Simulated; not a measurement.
# Ta4Br: what a guessed cell relaxes into, part 2 of 3

The task: take a trial cell of Ta4Br to zero force and stress.

DFT PBE, scalar-relativistic, plane waves, PAW. Earlier steps stand in the parts before.

## (4) A loose first relaxation

The input, input.yaml:

```yaml
crystal:
  lattice:
    - [-2.26038934, 2.26038934, 4.3061078]
    - [2.26038934, -2.26038934, 4.3061078]
    - [2.26038934, 2.26038934, -4.3061078]
  atoms:
    - { symbol: Ta, position: [0.75560892, 0.75560892, 0.0] }
    - { symbol: Ta, position: [0.5, 0.0, 0.5] }
    - { symbol: Ta, position: [0.0, 0.5, 0.5] }
    - { symbol: Ta, position: [0.24439108, 0.24439108, 0.0] }
    - { symbol: Br, position: [0.0, 0.0, 0.0] }
basis:
  ecutwfc: 420
kpoints:
  mp_grid: { grid: [6, 6, 6] }
hamiltonian:
  xc: pbe
scf:
  occupations: { method: gaussian, width: 0.1 }
  lower_state_search: "off"
output:
  forces: true
  stress: true
  eigenvalues: true
relax:
  adjacent_minimum: "off"
  f_tol: 0.04
  max_steps: 70
  cell: { stress_tol: 0.4 }
```

Started as:

```bash
> dft run input.yaml --threads 1 --pin off --max-ram 2560MiB --backend cpu --events-out ev --progress --plain --runs-dir out
```

What it wrote:

```text
Warning: RAYON_NUM_THREADS=1 ignored (pool sized by the plan → 1); use --threads N
Engine: dft, aarch64-unknown-linux-gnu
Pseudopotentials: kind: paw
Pseudopotential: Ta, paw, valence charge 13, recommended cutoff 420 eV (normal), Ta.paw
Pseudopotential: Br, paw, valence charge 7, recommended cutoff 420 eV (normal), Br.paw
Functional definition: PBE
  parameter kappa = 0.804
  parameter beta = 0.06672455060314922
  exchange = pbe_x(kappa = kappa, mu = beta*pi^2/3)
  correlation = pbe_c(beta = beta)
Crystal: 5 atoms, lattice volume = 88.006 Å³
Basis set: ecut = 420 eV, 1703 PW (Γ), exchange–correlation on 72×72×72 points (8 copies of the dense FFT grid, shifted against one another)
Bands: 36, of which v1, the nominal top of the filled ones, is band 30 counted from 1 (29 counted from 0)
Symmetry: 16 space group operations
Space group: I4/mmm (ITA 139), of the structure as read, at distance tolerance 4.4e-5 Å
k-points: 30 of 216
Non-local potential: Ta, projectors of the file, l = 0: 3, l = 1: 2, l = 2: 2, l = 3: 1
Non-local potential: Br, projectors of the file, l = 0: 2, l = 1: 2, l = 2: 2
PAW form: soft (Blöchl's): semilocal exchange-correlation on the pseudo side does not see the compensation charge
PAW one-centre angular grid: Ta, 590 points (default); XC on 64 Gauss nodes
PAW one-centre angular grid: Br, 110 points (default); XC on 64 Gauss nodes
Initial density: superposition of atomic densities (neutral atoms: chi_scale 0, normalization atom), corrected by the library's trained network
Initial wavefunctions: pseudopotential atomic-orbital guess
Functional: x = pbe(κ = 0.804, μ = 0.2195149727645171), c = pbe(β = 0.06672455060314922)
SCF iter   1: F=—  HF=-42502.585459 eV  |F-HF|=—  |Δ(HF+E_count)|=         —  Δρ=1.35e-2  dr2=1.89e-1  ethr=1.77e-3  ⟨swp⟩=7.0  Hψ=4749  notcnv=0
preconditioner: auto → Kerker (q_TF=auto, 2.552 Å⁻¹)  [metal: Δε(μ)=0.011 eV  Ē_g=5.815 eV  σ=0.100 eV  W_gap=0.06  n_scr=22 (ndim 8)  ℏωp=19.9 eV  f_vac=0.000  D(μ)=8.09/eV (n_scr^D=104)]
SCF iter   2: F=—  HF=-42502.548024 eV  |F-HF|=—  |Δ(HF+E_count)|=   3.74e-2  Δρ=7.55e-3  dr2=6.13e-2  ethr=3.20e-4  ⟨swp⟩=1.2  Hψ=1337  notcnv=0
SCF iter   3: F=—  HF=-42502.531959 eV  |F-HF|=—  |Δ(HF+E_count)|=   1.61e-2  Δρ=1.09e-3  dr2=7.74e-4  ethr=1.04e-4  ⟨swp⟩=2.0  Hψ=1393  notcnv=0
SCF iter   4: F=—  HF=-42502.531745 eV  |F-HF|=—  |Δ(HF+E_count)|=   2.14e-4  Δρ=2.91e-4  dr2=1.12e-4  ethr=1.31e-6  ⟨swp⟩=2.5  Hψ=1975  notcnv=0
SCF iter   5: F=—  HF=-42502.531724 eV  |F-HF|=—  |Δ(HF+E_count)|=   2.14e-5  Δρ=3.80e-5  dr2=1.03e-6  ethr=1.89e-7  ⟨swp⟩=2.0  Hψ=1425  notcnv=0
SCF iter   6: F=—  HF=-42502.531722 eV  |F-HF|=—  |Δ(HF+E_count)|=   2.18e-6  Δρ=9.26e-6  dr2=9.94e-8  ethr=1.69e-10  ⟨swp⟩=12.0  Hψ=5582  notcnv=0
SCF iter   7: F=-42502.531722 eV  HF=-42502.531722 eV  |F-HF|=1.42e-9  |Δ(HF+E_count)|=   1.72e-8  Δρ=1.47e-6  dr2=2.96e-9  ethr=1.69e-10  ⟨swp⟩=3.0  Hψ=3793  notcnv=0
SCF 1 converged in 7 iterations: F = -42502.531722 eV  dr2 = 2.96e-9
relax step   1: F+E_penalty+E_count = -42502.53172188 eV  Δ(F+E_penalty+E_count) = +0.000e0 eV  max|allowed force component| = 1.046e1 eV/Å  Δτ_max = 0.0000 Å  P = +40.440 GPa  Ω = 88.006 Å³  (7 SCF iters, dr2 threshold 1.00e-7 eV, accepted)
Crystal: 5 atoms, lattice volume = 94.018 Å³
Basis set: ecut = 420 eV, 1839 PW (Γ), exchange–correlation on 72×72×72 points (8 copies of the dense FFT grid, shifted against one another)
Initial density: handed on by an earlier stage of this run
Initial wavefunctions: those handed on with the density
iter 1 solved again at ethr=1.04e-3 eV; its pass at ethr=3.10e-3 eV (dr2=6.14e-1 eV) is discarded
SCF iter   1: F=—  HF=-42506.079493 eV  |F-HF|=—  |Δ(HF+E_count)|=         —  Δρ=2.00e-2  dr2=6.13e-1  ethr=1.04e-3  ⟨swp⟩=1.0  Hψ=6644  notcnv=0
preconditioner: auto → Kerker (q_TF=auto, 2.524 Å⁻¹)  [metal: Δε(μ)=0.043 eV  Ē_g=5.399 eV  σ=0.100 eV  W_gap=0.24  n_scr=22 (ndim 8)  ℏωp=19.3 eV  f_vac=0.000  D(μ)=4.47/eV (n_scr^D=36)]
SCF iter   2: F=—  HF=-42505.963211 eV  |F-HF|=—  |Δ(HF+E_count)|=   1.16e-1  Δρ=1.15e-2  dr2=2.20e-1  ethr=1.04e-3  ⟨swp⟩=1.9  Hψ=1131  notcnv=0
SCF iter   3: F=—  HF=-42505.897724 eV  |F-HF|=—  |Δ(HF+E_count)|=   6.55e-2  Δρ=1.50e-3  dr2=3.58e-3  ethr=3.74e-4  ⟨swp⟩=2.2  Hψ=1696  notcnv=0  defer=2
SCF iter   4: F=—  HF=-42505.896742 eV  |F-HF|=—  |Δ(HF+E_count)|=   9.82e-4  Δρ=3.40e-4  dr2=1.40e-4  ethr=6.07e-6  ⟨swp⟩=2.0  Hψ=1565  notcnv=0  defer=3
SCF iter   5: F=—  HF=-42505.896714 eV  |F-HF|=—  |Δ(HF+E_count)|=   2.80e-5  Δρ=7.84e-5  dr2=8.50e-6  ethr=2.38e-7  ⟨swp⟩=2.0  Hψ=1388  notcnv=0  defer=3
SCF iter   6: F=—  HF=-42505.896712 eV  |F-HF|=—  |Δ(HF+E_count)|=   1.97e-6  Δρ=2.05e-5  dr2=5.11e-7  ethr=1.44e-8  ⟨swp⟩=2.1  Hψ=1387  notcnv=0  defer=3
SCF iter   7: F=-42505.896712 eV  HF=-42505.896712 eV  |F-HF|=6.03e-9  |Δ(HF+E_count)|=   1.19e-7  Δρ=3.97e-6  dr2=1.64e-8  ethr=8.47e-10  ⟨swp⟩=9.0  Hψ=4576  notcnv=0
SCF 2 converged in 7 iterations: F = -42505.896712 eV  dr2 = 1.64e-8
relax step   2: F+E_penalty+E_count = -42505.89671199 eV  Δ(F+E_penalty+E_count) = -3.365e0 eV  max|allowed force component| = 3.294e0 eV/Å  Δτ_max = 0.1948 Å  P = +10.729 GPa  Ω = 94.018 Å³  energy of the carried Pulay correction = -2.272e-3 eV  (7 SCF iters, dr2 threshold 5.00e-7 eV, accepted)
Crystal: 5 atoms, lattice volume = 92.279 Å³
Basis set: ecut = 420 eV, 1799 PW (Γ), exchange–correlation on 72×72×72 points (8 copies of the dense FFT grid, shifted against one another)
iter 1 solved again at ethr=6.60e-4 eV; its pass at ethr=3.10e-3 eV (dr2=3.89e-1 eV) is discarded
SCF iter   1: F=—  HF=-42507.075516 eV  |F-HF|=—  |Δ(HF+E_count)|=         —  Δρ=1.66e-2  dr2=3.93e-1  ethr=6.60e-4  ⟨swp⟩=1.0  Hψ=6712  notcnv=0
preconditioner: auto → Kerker (q_TF=auto, 2.532 Å⁻¹)  [metal: Δε(μ)=0.007 eV  Ē_g=6.193 eV  σ=0.100 eV  W_gap=0.04  n_scr=22 (ndim 8)  ℏωp=19.9 eV  f_vac=0.000  D(μ)=5.26/eV (n_scr^D=60)]
SCF iter   2: F=—  HF=-42507.009464 eV  |F-HF|=—  |Δ(HF+E_count)|=   6.61e-2  Δρ=9.80e-3  dr2=1.58e-1  ethr=6.60e-4  ⟨swp⟩=1.0  Hψ=1081  notcnv=0
SCF iter   3: F=—  HF=-42506.964919 eV  |F-HF|=—  |Δ(HF+E_count)|=   4.45e-2  Δρ=1.36e-3  dr2=1.92e-3  ethr=2.68e-4  ⟨swp⟩=2.2  Hψ=1634  notcnv=0
SCF iter   4: F=—  HF=-42506.964400 eV  |F-HF|=—  |Δ(HF+E_count)|=   5.20e-4  Δρ=2.11e-4  dr2=4.19e-5  ethr=3.25e-6  ⟨swp⟩=2.2  Hψ=1763  notcnv=0  defer=2
SCF iter   5: F=—  HF=-42506.964388 eV  |F-HF|=—  |Δ(HF+E_count)|=   1.17e-5  Δρ=4.97e-5  dr2=2.87e-6  ethr=7.10e-8  ⟨swp⟩=2.0  Hψ=1599  notcnv=0  defer=2
SCF iter   6: F=-42506.964387 eV  HF=-42506.964387 eV  |F-HF|=6.70e-8  |Δ(HF+E_count)|=   5.80e-7  Δρ=1.17e-5  dr2=1.47e-7  ethr=8.47e-10  ⟨swp⟩=9.4  Hψ=5176  notcnv=0
SCF 3 converged in 6 iterations: F = -42506.964387 eV  dr2 = 1.47e-7
relax step   3: F+E_penalty+E_count = -42506.96438734 eV  Δ(F+E_penalty+E_count) = -1.068e0 eV  max|allowed force component| = 1.731e0 eV/Å  Δτ_max = 0.1820 Å  P = +10.477 GPa  Ω = 92.279 Å³  energy of the carried Pulay correction = -1.630e-3 eV  (6 SCF iters, dr2 threshold 5.00e-7 eV, accepted)
[... 11 lines left out ...]
relax step   4: F+E_penalty+E_count = -42507.76051396 eV  Δ(F+E_penalty+E_count) = -7.961e-1 eV  max|allowed force component| = 8.796e-2 eV/Å  Δτ_max = 0.1885 Å  P = +6.252 GPa  Ω = 94.050 Å³  energy of the carried Pulay correction = -2.284e-3 eV  (6 SCF iters, dr2 threshold 5.00e-7 eV, accepted)
[... 12 lines left out ...]
relax step   5: F+E_penalty+E_count = -42507.93112818 eV  Δ(F+E_penalty+E_count) = -1.706e-1 eV  max|allowed force component| = 3.985e-1 eV/Å  Δτ_max = 0.0706 Å  P = +0.889 GPa  Ω = 97.600 Å³  energy of the carried Pulay correction = -3.556e-3 eV  (6 SCF iters, dr2 threshold 5.00e-7 eV, accepted)
[... 12 lines left out ...]
relax step   6: F+E_penalty+E_count = -42507.93906746 eV  Δ(F+E_penalty+E_count) = -7.939e-3 eV  max|allowed force component| = 8.389e-2 eV/Å  Δτ_max = 0.0137 Å  P = -0.958 GPa  Ω = 98.567 Å³  energy of the carried Pulay correction = -3.894e-3 eV  (6 SCF iters, dr2 threshold 5.00e-7 eV, accepted)
[... 12 lines left out ...]
relax step   7: F+E_penalty+E_count = -42507.94512405 eV  Δ(F+E_penalty+E_count) = -6.057e-3 eV  max|allowed force component| = 3.807e-2 eV/Å  Δτ_max = 0.0035 Å  P = +0.241 GPa  Ω = 97.839 Å³  energy of the carried Pulay correction = -3.640e-3 eV  (6 SCF iters, dr2 threshold 5.00e-7 eV, accepted)
[... 12 lines left out ...]
relax step   8: F+E_penalty+E_count = -42507.94541606 eV  Δ(F+E_penalty+E_count) = -2.920e-4 eV  max|allowed force component| = 3.580e-3 eV/Å  Δτ_max = 0.0015 Å  P = -0.048 GPa  Ω = 98.019 Å³  energy of the carried Pulay correction = -3.703e-3 eV  (6 SCF iters, dr2 threshold 5.00e-7 eV, accepted)
Initial wavefunctions: pseudopotential atomic-orbital guess (no wavefunctions were taken with the density)
iter 1 solved again at ethr=1.90e-7 eV; its pass at ethr=3.10e-3 eV (dr2=1.12e-4 eV) is discarded
SCF iter   1: F=—  HF=-42507.954826 eV  |F-HF|=—  |Δ(HF+E_count)|=         —  Δρ=6.64e-4  dr2=2.73e-5  ethr=1.90e-7  ⟨swp⟩=4.0  Hψ=7648  notcnv=0
preconditioner: auto → Kerker (q_TF=auto, 2.507 Å⁻¹)  [metal: Δε(μ)=0.044 eV  Ē_g=5.105 eV  σ=0.100 eV  W_gap=0.24  n_scr=26 (ndim 8)  ℏωp=18.8 eV  f_vac=0.000  D(μ)=4.50/eV (n_scr^D=34)]
SCF iter   2: F=—  HF=-42507.955230 eV  |F-HF|=—  |Δ(HF+E_count)|=   4.05e-4  Δρ=3.42e-4  dr2=7.45e-6  ethr=4.63e-8  ⟨swp⟩=1.0  Hψ=1080  notcnv=0
SCF iter   3: F=—  HF=-42507.955371 eV  |F-HF|=—  |Δ(HF+E_count)|=   1.41e-4  Δρ=7.63e-6  dr2=2.05e-8  ethr=1.26e-8  ⟨swp⟩=2.5  Hψ=2055  notcnv=0
SCF iter   4: F=—  HF=-42507.955371 eV  |F-HF|=—  |Δ(HF+E_count)|=   3.97e-7  Δρ=1.04e-6  dr2=8.90e-10  ethr=3.48e-11  ⟨swp⟩=2.0  Hψ=1716  notcnv=0
iter 5 did not close the SCF: its close was put off for the readings that it lacked (scf_convergence_deferred on its scf_iter line)
SCF iter   5: F=-42507.955371 eV  HF=-42507.955371 eV  |F-HF|=7.28e-12  |Δ(HF+E_count)|=  8.73e-11  Δρ=2.28e-7  dr2=5.23e-11  ethr=1.51e-12  ⟨swp⟩=2.1  Hψ=1431  notcnv=0
SCF iter   6: F=-42507.955371 eV  HF=-42507.955371 eV  |F-HF|=7.28e-12  |Δ(HF+E_count)|=  7.28e-12  Δρ=3.86e-8  dr2=1.61e-12  ethr=1.00e-12  ⟨swp⟩=3.3  Hψ=2951  notcnv=0
SCF 9 converged in 6 iterations: F = -42507.955371 eV  dr2 = 1.61e-12
relax step   9: F+E_penalty+E_count = -42507.95537055 eV  Δ(F+E_penalty+E_count) = -9.954e-3 eV  max|allowed force component| = 4.146e-3 eV/Å  Δτ_max = 0.0000 Å  P = -0.002 GPa  Ω = 98.019 Å³  stress off target by 9.32e-2 GPa  SCF on the basis re-selected at this cell (its energy is not comparable with the rows above)  (6 SCF iters)
basis re-selected at this cell: Δ(F+E_penalty+E_count) = -9.954e-3 eV, ΔP = +0.046 GPa vs the last step (what re-selecting the basis moved, of the pressure what is left beyond the Pulay correction that the steps carried, after the strain that the cell walked since its last selection, with what the two solves' SCF thresholds leave and, on support functions, any second-order correction that the steps lacked; it is no measure of the basis error at this ecutwfc). This SCF's stress stands 9.32e-2 GPa from its target on what of the cell is left free (relax.cell.stress_tol is 4.00e-1 GPa) and its largest allowed force component is 4.15e-3 eV/Å (relax.f_tol is 4.00e-2 eV/Å): within both
SCF converged after 6 iterations
Free energy (F): -42507.955371 eV
Harris-Foulkes:  -42507.955371 eV  (|F-HF|=7.28e-12)
Internal energy: -42507.932886 eV  (E = F + TS)
E sigma→0 (E₀):  -42507.944129 eV
Entropy (-TS):   -0.022484 eV (-4.497 meV/atom)
Fermi energy:    16.438856 eV
--- Per-component energies (eV) ---
  E_band       = -538.730634
  E_kinetic    = 1597.952576
  E_local      = -2830.475653  (includes V_loc(G=0)·N_el)
  E_nonlocal   = 129.318488
  E_hartree    = 972.822983
  E_xc         = -1137.045665
  E_vxc        = -918.409268  (∫ρ·V_xc dr)
  E_paw        = -35832.959509  (= ΣΔE_a)
  E_vpaw       = -462.763310  (= ΣTr[D̂ρ^β])
  E_aug_tail   = 0.000543  (compensation charges beyond the density's cutoff)
  E_ewald      = -5407.546650
  E_smearing   = -0.022484  (= −TS)
  E_closure    = 0.000000  (closes the sum)
  Σ components = -42507.955371   (vs F -42507.955371, Δ=0.00e0)
--- Forces (eV/Å), atoms counted from 1 ---
  atom   1  Ta     0.00000000    -0.00000000    -0.00414575
  atom   2  Ta     0.00000000    -0.00000000    -0.00000000
  atom   3  Ta     0.00000000    -0.00000000    -0.00000000
  atom   4  Ta    -0.00000000     0.00000000     0.00414575
  atom   5  Br     0.00000000     0.00000000    -0.00000000
  max |Σ_I F_I| component: 2.08e-17 eV/Å
--- Stress (GPa, compression-positive) ---
        0.043581       0.000000      -0.000000
        0.000000       0.043581       0.000000
       -0.000000       0.000000      -0.093209
  P = ⅓ Tr σ = -0.0020 GPa (-0.020 kbar)
--- Band table (eV; the first three rows and the last of 30) ---
  k-point 0: bands = ["-51.8114", "-51.7947", "-51.5959", "-51.5784", "-18.7217", "-18.7217", "-18.4793", "-18.4444", "-18.4444", "-18.2975", "-18.1856", "-18.0526", "-18.0526", "-17.9510", "-17.7359", "-17.7359", "-3.4164", "8.3313", "8.9496", "8.9496", "10.0827", "12.4185", "13.5769", "13.9953", "13.9953", "15.1212", "15.3148", "16.1752", "16.1752", "16.4950", "16.4950", "16.6004", "16.8045", "18.6297", "18.9077", "18.9618"]
  k-point 1: bands = ["-51.8082", "-51.7954", "-51.5981", "-51.5787", "-18.7614", "-18.6987", "-18.5676", "-18.3951", "-18.3224", "-18.3007", "-18.2714", "-18.0465", "-17.9675", "-17.9383", "-17.7818", "-17.7782", "-3.2585", "8.1971", "8.3040", "8.3353", "10.6947", "12.8799", "13.7315", "13.7690", "14.1990", "14.5929", "14.9752", "15.3854", "16.1399", "16.7629", "17.0328", "17.5644", "17.8385", "18.6415", "18.7748", "18.8200"]
  k-point 2: bands = ["-51.8016", "-51.7969", "-51.6028", "-51.5794", "-18.8285", "-18.6561", "-18.6324", "-18.3658", "-18.2965", "-18.2581", "-18.1867", "-18.0632", "-17.8975", "-17.8941", "-17.8883", "-17.8744", "-2.9255", "7.3755", "7.4035", "7.9244", "11.9029", "13.3773", "13.4161", "13.7428", "14.1980", "14.6667", "14.8930", "15.1366", "15.9780", "16.9299", "17.6742", "17.7285", "17.7622", "18.3313", "18.3696", "18.7472"]
  k-point 29: bands = ["-51.8081", "-51.7953", "-51.5961", "-51.5810", "-18.7511", "-18.7511", "-18.4830", "-18.4494", "-18.4494", "-18.2275", "-18.1547", "-18.0544", "-18.0057", "-18.0057", "-17.7463", "-17.7463", "-3.3568", "7.9659", "9.0281", "9.0281", "11.5153", "12.7638", "13.4304", "13.4512", "14.3360", "14.3360", "15.8519", "15.8653", "15.8653", "15.9274", "16.0119", "16.8337", "16.8337", "17.9632", "18.1880", "18.2285"]
--- Relaxed structure (8 steps of the walk, 8 accepted, 1 SCFs on fresh bases) ---
  F+E_penalty+E_count = -42507.95537055 eV   max|allowed force component| = 4.146e-3 eV/Å   (the final SCF, on the basis selected at the relaxed cell)
  cell:  # Å, volume = 98.0188 Å³
    - [-2.5126106548614726, 2.5126106548614717, 3.881496000156998]
    - [2.5126106548614726, -2.5126106548614717, 3.881496000156998]
    - [2.5126106548614726, 2.5126106548614717, -3.881496000156998]
  atoms:
    - { symbol: Ta, position: [0.6836004514849214, 0.6836004514849214, -1.4460123298893117e-34] }
    - { symbol: Ta, position: [0.5, 1.6114073836951319e-19, 0.5] }
    - { symbol: Ta, position: [1.6114073836951393e-19, 0.49999999999999994, 0.49999999999999994] }
    - { symbol: Ta, position: [0.3163995485150784, 0.3163995485150784, -7.172188473589625e-35] }
    - { symbol: Br, position: [1.611407383695137e-19, 1.611407383695145e-19, 7.7511851472597e-34] }
```

It took 45 s on 1 thread of Arm Neoverse V2, shared host; peak memory 0.4 GiB.

Step by step:

| step | energy from step 1 (eV/cell) | largest force component (eV/Å) | pressure (GPa) | volume (Å³) |
| --- | --- | --- | --- | --- |
| 1 | 0.0000 | 10.4631 | 40.44 | 88.01 |
| 2 | -3.3650 | 3.2938 | 10.73 | 94.02 |
| 3 | -4.4327 | 1.7312 | 10.48 | 92.28 |
| 4 | -5.2288 | 0.0880 | 6.25 | 94.05 |
| 5 | -5.3994 | 0.3985 | 0.89 | 97.60 |
| 6 | -5.4073 | 0.0839 | -0.96 | 98.57 |
| 7 | -5.4134 | 0.0381 | 0.24 | 97.84 |
| 8 | -5.4137 | 0.0036 | -0.05 | 98.02 |
| 9 | -5.4236 | 0.0041 | 0.00 | 98.02 |

Step 1 is the start. Step 9 repeats the geometry before it on a plane-wave basis chosen anew for that cell, so its energy need not be comparable with the rows above.

Lengths and angles in the start's conventional setting:

|  | before | after | change |
| --- | --- | --- | --- |
| a (Å) | 4.521 | 5.025 | +11.2 % |
| b (Å) | 4.521 | 5.025 | +11.2 % |
| c (Å) | 8.612 | 7.763 | -9.9 % |
| volume (Å³/atom) | 17.60 | 19.60 | +11.4 % |
| shortest distance (Å) | 2.105 | 2.456 | +16.7 % |
| space group (0.01 Å) | I4/mmm | I4/mmm | same |

The run keeps the 16 symmetry operations of the start, so it could not have lowered the symmetry.

## (5) Spin check on a coarse mesh

The input, input.yaml:

```yaml
crystal:
  lattice:
    - [-2.5126106549, 2.5126106549, 3.8814960002]
    - [2.5126106549, -2.5126106549, 3.8814960002]
    - [2.5126106549, 2.5126106549, -3.8814960002]
  atoms:
    - { symbol: Ta, position: [0.6836004515, 0.6836004515, 0.0], spin: 1.0 }
    - { symbol: Ta, position: [0.5, 0.0, 0.5], spin: 1.0 }
    - { symbol: Ta, position: [0.0, 0.5, 0.5], spin: 1.0 }
    - { symbol: Ta, position: [0.3163995485, 0.3163995485, 0.0], spin: 1.0 }
    - { symbol: Br, position: [0.0, 0.0, 0.0] }
basis:
  ecutwfc: 420
kpoints:
  mp_grid: { grid: [6, 6, 6] }
hamiltonian:
  xc: pbe
scf:
  occupations: { method: gaussian, width: 0.1 }
  lower_state_search: "off"
output:
  forces: true
  stress: true
  eigenvalues: true
  populations: true
magnetization:
  spin_polarized: true
```

Started as:

```bash
> dft run input.yaml --threads 1 --pin off --max-ram 2560MiB --backend cpu --events-out ev --progress --plain --runs-dir out
```

What it wrote (excerpt; [...] marks lines left out):

```text
[...]
SCF converged after 16 iterations
Magnetization: 0.0000 μB (29.5000 up, 29.5000 down)
Absolute magnetization: 0.0000 μB (∫|ρ↑−ρ↓|, with the PAW one-centre terms)
Spin contamination: 0.0000 ħ² per cell (⟨S²⟩ above its minimum at these occupations)
[...]
        0.000000       0.043582       0.000000
       -0.000000      -0.000000      -0.093210
  P = ⅓ Tr σ = -0.0020 GPa (-0.020 kbar)
--- Band table (eV; the first three rows and the last of 60) ---
[...]
--- Löwdin populations: 5 sites ---
  site symbol       q [e]    m [muB]
     0     Ta     12.9534    -0.0000
     1     Ta     13.0349     0.0000
     2     Ta     13.0349     0.0000
     3     Ta     12.9534    -0.0000
     4     Br      6.3778    -0.0000
  spilling = 0.010943 (of n_electrons = 59.000000)
```

Wall time 20 s (1 thread of Arm Neoverse V2, shared host); peak memory 0.45 GiB.

By site:

```csv
atom,Löwdin electrons
Ta1,12.95
Ta2,13.03
Ta3,13.03
Ta4,12.95
Br5,6.38
```

The Löwdin counts miss 0.65 of the 59 electrons, which the atomic orbitals do not span, so they are no charges.

The same cell is solved with trial moments on Ta. The largest site moment that stays is 0.00 μB and the cell's total 0.00 μB. The workflow keeps spin only above 0.25 μB on a site, so the next run goes without spin.

(Part 2 of 3 ends here.)
